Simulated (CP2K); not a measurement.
# AsH3 (arsine): PM6, part 2 of 2

CP2K 2026.2. The steps go on from the part before.

### Step 3. The triplet

File calc.inp:

```
&GLOBAL
 PROJECT calc
 RUN_TYPE ENERGY
 PRINT_LEVEL MEDIUM
&END

&FORCE_EVAL
 METHOD Quickstep
 &DFT
  CHARGE 0
  MULTIPLICITY 3
  UKS T
  # Quickstep
  &QS
   METHOD PM6
   EPS_DEFAULT 1.0E-10
   &SE
    &COULOMB
     CUTOFF [angstrom] 50
     RC_RANGE [angstrom] 0
    &END
    &EXCHANGE
     CUTOFF [angstrom] 50
     RC_RANGE [angstrom] 0
    &END
   &END
  &END
  &POISSON
   PERIODIC NONE
   POISSON_SOLVER ANALYTIC
  &END
  # SCF settings
  &SCF
   SCF_GUESS ATOMIC
   EPS_SCF 1.0E-07
   MAX_SCF 150
   &DIAGONALIZATION
    ALGORITHM STANDARD
   &END
   &MIXING
    METHOD DIRECT_P_MIXING
    ALPHA 0.4
   &END
  &END
  &PRINT
   &MOMENTS
    PERIODIC F
    REFERENCE COM
    MAX_MOMENT 1
   &END
   &MO ON
    ENERGIES T
    OCCUPATION_NUMBERS T
    NDIGITS 6
    &EACH
     QS_SCF 0
    &END
    ADD_LAST NUMERIC
   &END
   &HIRSHFELD OFF
   &END
  &END
 &END
 &SUBSYS
  # box in angstrom
  &CELL
   ABC [angstrom] 12 11.3 11.8
   PERIODIC NONE
  &END
  &COORD
   UNIT bohr
   As    -0.4078029     0.9214305    -0.6538452
   H      0.6612152     1.1910944     2.0019759
   H     -2.0182275    -1.3332018     0.1154623
   H      1.7648152    -0.7795120    -1.4635929
  &END
  &TOPOLOGY
   &CENTER_COORDINATES
   &END
  &END
 &END
&END
```

On the command line:

```
$ OMP_NUM_THREADS=1 cp2k.psmp -i calc.inp -o calc.out
```

The log of the run:

```text
CP2K| version string:                                       CP2K version 2026.2
 CP2K| Input file name                                                  calc.inp

 GLOBAL| Basis set file name                                           BASIS_SET
 GLOBAL| Potential file name                                           POTENTIAL
 GLOBAL| Coordinate file name                                      __STD_INPUT__
 GLOBAL| Method name                                                        CP2K
 GLOBAL| Project name                                                       calc
 GLOBAL| Run type                                                         ENERGY
 GLOBAL| FFT library                                                       FFTW3
 GLOBAL| Diagonalization library                                       ScaLAPACK
 GLOBAL| Global print level                                               MEDIUM
 GLOBAL| Total number of message passing processes                             1
 GLOBAL| Number of threads for this process                                    1
 GLOBAL| CPU model name                                                  UNKNOWN

 CELL| Volume [angstrom^3]:                                          1600.080000
 CELL| Vector a [angstrom]:      12.000     0.000     0.000   |a| =    12.000000
 CELL| Vector b [angstrom]:       0.000    11.300     0.000   |b| =    11.300000
 CELL| Vector c [angstrom]:       0.000     0.000    11.800   |c| =    11.800000
 CELL| Angle (b,c), alpha [degree]:                                    90.000000
 CELL| Angle (a,c), beta  [degree]:                                    90.000000
 CELL| Angle (a,b), gamma [degree]:                                    90.000000
 CELL| Numerically orthorhombic:                                             YES
 CELL| Periodicity                                                          NONE

 GENERATE|  Preliminary Number of Bonds generated:                             0
 GENERATE|  Achieved consistency in connectivity generation.

                                   2008 - 2015

 SEMIEMPIRICAL|                             Coulomb Integral cutoff/taper values
 SEMIEMPIRICAL| Cutoff [a.u.]                                             94.486
 SEMIEMPIRICAL| Taper  [a.u.]                                             94.486
 SEMIEMPIRICAL| Range  [a.u.]                                              0.000

 SEMIEMPIRICAL|                            Exchange Integral cutoff/taper values
 SEMIEMPIRICAL| Cutoff [a.u.]                                             94.486
 SEMIEMPIRICAL| Taper  [a.u.]                                             94.486
 SEMIEMPIRICAL| Range  [a.u.]                                              0.000

 ATOMIC KIND INFORMATION

  1. Atomic kind: As                                    Number of atoms:       1

     Orbital Basis Set                                            Arsenic_STO-6G

       Number of orbital shell sets:                                           3
       Number of orbital shells:                                               3
       Number of primitive Cartesian functions:                               18
       Number of Cartesian basis functions:                                   10
       Number of spherical basis functions:                                    9
       Norm type:                                                              2

     AE Potential information for                                        Arsenic
       Gaussian exponent of the core charge distribution:               1.388889
       Electronic configuration (s p d ...):                       2   3   0   0

  2. Atomic kind: H                                     Number of atoms:       3

     Orbital Basis Set                                           Hydrogen_STO-6G

       Number of orbital shell sets:                                           1
       Number of orbital shells:                                               1
       Number of primitive Cartesian functions:                                6
       Number of Cartesian basis functions:                                    1
       Number of spherical basis functions:                                    1
       Norm type:                                                              2

     AE Potential information for                                       Hydrogen
       Gaussian exponent of the core charge distribution:              12.500000
       Electronic configuration (s p d ...):                       1   0   0   0

 MOLECULE KIND INFORMATION

 All atoms are their own molecule, skipping detailed information

 TOTAL NUMBERS AND MAXIMUM NUMBERS

  Total number of            - Atomic kinds:                                   2
                             - Atoms:                                          4
                             - Shell sets:                                     6
                             - Shells:                                         6
                             - Primitive Cartesian functions:                 36
                             - Cartesian basis functions:                     13
                             - Spherical basis functions:                     12

  Maximum angular momentum of the orbital basis functions:                     2

 MODULE QUICKSTEP: ATOMIC COORDINATES IN ANGSTROM

   Atom Kind Element         X             Y             Z       Z(eff)     Mass
      1    1 As   33      5.851250      6.175200      5.411550   5.0000  74.9216
      2    2 H     1      6.416950      6.317900      6.816950   1.0000   1.0079
      3    2 H     1      4.999050      4.982100      5.818650   1.0000   1.0079
      4    2 H     1      7.000950      5.275100      4.983050   1.0000   1.0079

 SCF PARAMETERS         Density guess:                                    ATOMIC
                        --------------------------------------------------------
                        max_scf:                                             150
                        max_scf_history:                                       0
                        max_diis:                                              4
                        --------------------------------------------------------
                        eps_scf:                                        1.00E-07
                        eps_scf_history:                                0.00E+00
                        eps_diis:                                       1.00E-01
                        eps_eigval:                                     1.00E-05
                        --------------------------------------------------------
                        level_shift [a.u.]:                             0.000000
                        --------------------------------------------------------
                        Mixing method:                           DIRECT_P_MIXING
                        --------------------------------------------------------
                        No outer SCF

 PW_GRID| Information for grid number                                          1
 PW_GRID| Cutoff [a.u.]                                                      1.0
 PW_GRID| spherical cutoff:                                                   NO
 PW_GRID|   Bounds   1             -6       5                Points:          12
 PW_GRID|   Bounds   2             -4       4                Points:           9
 PW_GRID|   Bounds   3             -6       5                Points:          12
 PW_GRID| Volume element (a.u.^3)   8.332         Volume (a.u.^3)     10797.8752
 PW_GRID| Grid span                                                    FULLSPACE

 POISSON| Solver                                                        ANALYTIC
 POISSON| Periodicity                                                       NONE

 Extrapolation method: initial_guess

 Spin 1

 Number of electrons:                                                          5
 Number of occupied orbitals:                                                  5
 Number of molecular orbitals:                                                 5

 Spin 2

 Number of electrons:                                                          3
 Number of occupied orbitals:                                                  3
 Number of molecular orbitals:                                                 3

 Number of orbital functions:                                                 12
 Number of independent orbital functions:                                     12

 SCF WAVEFUNCTION OPTIMIZATION

  Step     Update method      Time    Convergence         Total energy    Change
  ------------------------------------------------------------------------------
     1 P_Mix/Diag. 0.40E+00    0.0     0.41199184        -4.4793830721 -4.48E+00
     2 P_Mix/Diag. 0.40E+00    0.0     0.22581298        -4.9243531794 -4.45E-01
     3 P_Mix/Diag. 0.40E+00    0.0     0.13487436        -5.2617110813 -3.37E-01
     4 P_Mix/Diag. 0.40E+00    0.0     0.08082569        -5.4907180968 -2.29E-01
     5 DIIS/Diag.  0.42E-02    0.0     0.04814105        -5.6381891791 -1.47E-01
     6 DIIS/Diag.  0.25E-02    0.0     0.01696715        -5.8759996704 -2.38E-01
     7 DIIS/Diag.  0.56E-02    0.0     0.01726259        -5.8753525199  6.47E-04
     8 DIIS/Diag.  0.31E-02    0.0     0.01708404        -5.8760553767 -7.03E-04
     9 DIIS/Diag.  0.39E-03    0.0     0.00113232        -5.8762919827 -2.37E-04
    10 DIIS/Diag.  0.15E-03    0.0     0.00065780        -5.8762941610 -2.18E-06
    11 DIIS/Diag.  0.19E-04    0.0     0.00012711        -5.8762944886 -3.28E-07
    12 DIIS/Diag.  0.17E-04    0.0     0.00004331        -5.8762945131 -2.45E-08
    13 DIIS/Diag.  0.20E-04    0.0     0.00022159        -5.8762945260 -1.29E-08
    14 DIIS/Diag.  0.15E-04    0.0     0.00032491        -5.8762944713  5.47E-08
    15 DIIS/Diag.  0.43E-05    0.0     0.00009333        -5.8762944436  2.77E-08
    16 DIIS/Diag.  0.10E-05    0.0     0.00000633        -5.8762944422  1.40E-09
    17 DIIS/Diag.  0.27E-06    0.0     0.00000125        -5.8762944422  1.29E-12
    18 DIIS/Diag.  0.11E-06    0.0     0.00000034        -5.8762944422 -1.34E-12
    19 DIIS/Diag.  0.93E-07    0.0     0.00000091        -5.8762944422 -3.61E-13
    20 DIIS/Diag.  0.75E-07    0.0     0.00000039        -5.8762944422  3.79E-13
    21 DIIS/Diag.  0.76E-07    0.0     0.00000031        -5.8762944422 -1.58E-13
    22 DIIS/Diag.  0.71E-07    0.0     0.00000008        -5.8762944422 -2.15E-13

  *** SCF run converged in    22 steps ***

  Core-core repulsion energy [eV]:                            127.01186086040624
  Core Hamiltonian energy [eV]:                              -239.81473244500924
  Two-electron integral energy [eV]:                          -94.19846427123662
  Electronic energy [eV]:                                    -286.91396458062758

  Total energy [eV]:                                         -159.90210372022133

  Atomic reference energy [eV]:                               166.58276962832247
  Heat of formation [kcal/mol]:                               154.05982792883475

 MO| ALPHA EIGENVALUES AND OCCUPATION NUMBERS
 MO|
 MO|  Index      Eigenvalue [a.u.]        Eigenvalue [eV]             Occupation
 MO|      1              -0.650463             -17.699994               1.000000
 MO|      2              -0.448772             -12.211702               1.000000
 MO|      3              -0.448767             -12.211568               1.000000
 MO|      4              -0.403433             -10.977960               1.000000
 MO|      5              -0.136084              -3.703023               1.000000
 MO| Sum:                                                               5.000000
 MO| E(Fermi):           -0.136084 a.u.         -3.703023 eV

 MO| BETA EIGENVALUES AND OCCUPATION NUMBERS
 MO|
 MO|  Index      Eigenvalue [a.u.]        Eigenvalue [eV]             Occupation
 MO|      1              -0.613726             -16.700338               1.000000
 MO|      2              -0.415298             -11.300835               1.000000
 MO|      3              -0.415291             -11.300636               1.000000
 MO| Sum:                                                               3.000000
 MO| E(Fermi):           -0.415291 a.u.        -11.300636 eV

 POPULATION ANALYSIS

 # Atom  Element  Kind  Atomic population (alpha,beta)   Net charge  Spin moment
      1     As       1           2.864588     1.860583     0.274829     1.004004
      2     H        2           0.711817     0.379799    -0.091617     0.332018
      3     H        2           0.711829     0.379795    -0.091624     0.332035
      4     H        2           0.711765     0.379823    -0.091588     0.331943
 # Total charge and spin         5.000000     3.000000     0.000000

 SE_DIPOLE| Dipole type                                             non-periodic
 SE_DIPOLE| Moment [a.u.]           0.25088171      -0.56707877       0.40244562
 SE_DIPOLE| Moment [Debye]          0.63767763      -1.44137034       1.02291463
 SE_DIPOLE| Derivative [a.u.]       0.00000000       0.00000000       0.00000000

 ENERGY| Total FORCE_EVAL ( QS ) energy [hartree]             -5.876294442176802

 MEMORY| Estimated peak process memory [MiB]                                 138

 -------------------------------------------------------------------------------
 ----                             MULTIGRID INFO                            ----
 -------------------------------------------------------------------------------
 total grid count     :           600              cutoff [a.u.]            1.00

 -------------------------------------------------------------------------------
 -                                                                             -
 -                                T I M I N G                                  -
 -                                                                             -
 -------------------------------------------------------------------------------
 SUBROUTINE                       CALLS  ASD         SELF TIME        TOTAL TIME
                                MAXIMUM       AVERAGE  MAXIMUM  AVERAGE  MAXIMUM
 CP2K                                 1  1.0    0.002    0.002    0.036    0.036
 qs_energies                          1  2.0    0.000    0.000    0.031    0.031
 scf_env_do_scf                       1  3.0    0.000    0.000    0.030    0.030
 scf_env_do_scf_inner_loop           22  4.0    0.001    0.001    0.030    0.030
 qs_scf_new_mos                      22  5.0    0.000    0.000    0.020    0.020
 calculate_dm_sparse                 44  6.0    0.000    0.000    0.012    0.012
 cp_dbcsr_plus_fm_fm_t               44  7.0    0.000    0.000    0.012    0.012
 dbcsr_multiply_generic              44  8.0    0.001    0.001    0.010    0.010
 qs_ks_update_qs_env                 22  5.0    0.000    0.000    0.007    0.007
 rebuild_ks_matrix                   22  6.0    0.000    0.000    0.007    0.007
 build_se_fock_matrix                22  7.0    0.000    0.000    0.007    0.007
 build_fock_matrix_coulomb           22  8.0    0.001    0.001    0.005    0.005
 make_m2s                            88  9.0    0.000    0.000    0.004    0.004
 qs_diis_b_step                      21  6.0    0.000    0.000    0.003    0.003
 copy_dbcsr_to_fm                    44  6.0    0.000    0.000    0.003    0.003
 -------------------------------------------------------------------------------

 -------------------------------------------------------------------------------
```

Run time: 0.22 s. Hardware: 1 thread of Arm Neoverse V2, shared host.

### Step 4. Outcome

The summary covers parts 1 to 2.

Level: PM6.

| quantity | value |
| --- | --- |
| singlet: total energy | -6.10257 Eh |
| singlet: dipole moment | 0.68 D |
| singlet: HOMO energy | -9.77 eV |
| singlet: heat of formation | 12.1 kcal/mol |
| triplet: total energy | -5.87629 Eh |
| triplet: dipole moment | 1.88 D |
| triplet: HOMO energy (highest over α and β) | -3.70 eV |
| triplet: heat of formation | 154.1 kcal/mol |
| vertical energy of the triplet above the singlet | 6.157 eV |

What this shows: At this shape the triplet lies 6.16 eV (594 kJ/mol) above the singlet. The measured dipole moment is 0.20 D (NIST CCCBDB); the computed value is 0.48 D (238 %) too high.
